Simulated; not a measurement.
# CaHI: a trial structure relaxed

Where does this trial cell of CaHI go when cell and atoms are let free, and does the end survive a random kick?

Method: DFT PBE, scalar-relativistic, plane waves, PAW.

## Step 1: The structure to begin with

It takes space group Cmme (No. 67, orthorhombic). The conventional cell has a = 5.410 Å, b = 5.744 Å, c = 9.714 Å, α = 90.00°, β = 90.00°, γ = 90.00°. Around Ca (site symmetry mm2) lie 4 H at 2.23 Å and 4 I at 3.05 to 3.20 Å. H (site symmetry 222) has 4 Ca at 2.23 Å as nearest neighbours. 

As a file:

```xyz
6
Lattice="2.7049 -2.8721 0.0000 2.7049 2.8721 0.0000 0.0000 0.0000 9.7137" Properties=species:S:1:pos:R:3 pbc="T T T"
Ca    2.7049   -1.4360    1.0411
Ca    2.7049    1.4360    8.6727
H     1.3525    0.0000    0.0000
H     4.0574    0.0000    0.0000
I     2.7049   -1.4360    7.2654
I     2.7049    1.4360    2.4483
```

The guess is a distorted database cell: CaHI type (P4/nmm) distorted into a subgroup (Cmme, No. 67).

## Step 2: Probe: one point on a coarse mesh

File input.yaml:

```yaml
crystal:
  lattice:
    - [2.70491839, -2.87209381, 0.0]
    - [2.70491839, 2.87209381, 0.0]
    - [0.0, 0.0, 9.71374953]
  atoms:
    - { symbol: Ca, position: [0.75, 0.25, 0.1071775] }
    - { symbol: Ca, position: [0.25, 0.75, 0.8928225] }
    - { symbol: H, position: [0.25, 0.25, 0.0] }
    - { symbol: H, position: [0.75, 0.75, 0.0] }
    - { symbol: I, position: [0.75, 0.25, 0.74795405] }
    - { symbol: I, position: [0.25, 0.75, 0.25204595] }
basis:
  ecutwfc: 420
kpoints:
  mp_grid: { grid: [4, 4, 2] }
hamiltonian:
  xc: pbe
scf:
  occupations: { method: gaussian, width: 0.1 }
  lower_state_search: "off"
output:
  forces: true
  stress: true
  eigenvalues: true
```

On the command line:

```
$ dft run input.yaml --threads 1 --pin off --max-ram 2560MiB --backend cpu --events-out ev --progress --plain --runs-dir out
```

Standard output, shortened:

```text
[...]
SCF converged after 7 iterations
Free energy (F): -18697.532673 eV
[...]
E sigma→0 (E₀):  -18697.532673 eV
Fermi energy:    6.539293 eV
[...]
--- Forces (eV/Å), atoms counted from 1 ---
  atom   1  Ca    -0.00000000     0.00000000     0.11473844
  atom   2  Ca     0.00000000     0.00000000    -0.11473844
  atom   3  H     -0.00000000     0.00000000    -0.00000000
  atom   4  H      0.00000000     0.00000000     0.00000000
  atom   5  I     -0.00000000     0.00000000    -0.95297897
  atom   6  I      0.00000000     0.00000000     0.95297897
[...]
--- Stress (GPa, compression-positive) ---
        6.758577       0.000000      -0.000000
        0.000000       3.658859      -0.000000
       -0.000000      -0.000000       5.159733
  P = ⅓ Tr σ = 5.1924 GPa (51.924 kbar)
--- Band table (eV; the first three rows and the last of 14) ---
[...]
```

Run time: 3.6 s. Hardware: 1 thread of Arm Neoverse V2, shared host; peak memory 0.38 GiB.

From the probe: pressure 5.2 GPa, largest force 0.95 eV/Å, gap on this mesh 3.53 eV. A cheap, loose relaxation comes first.

(Part 1 of 4 ends here.)
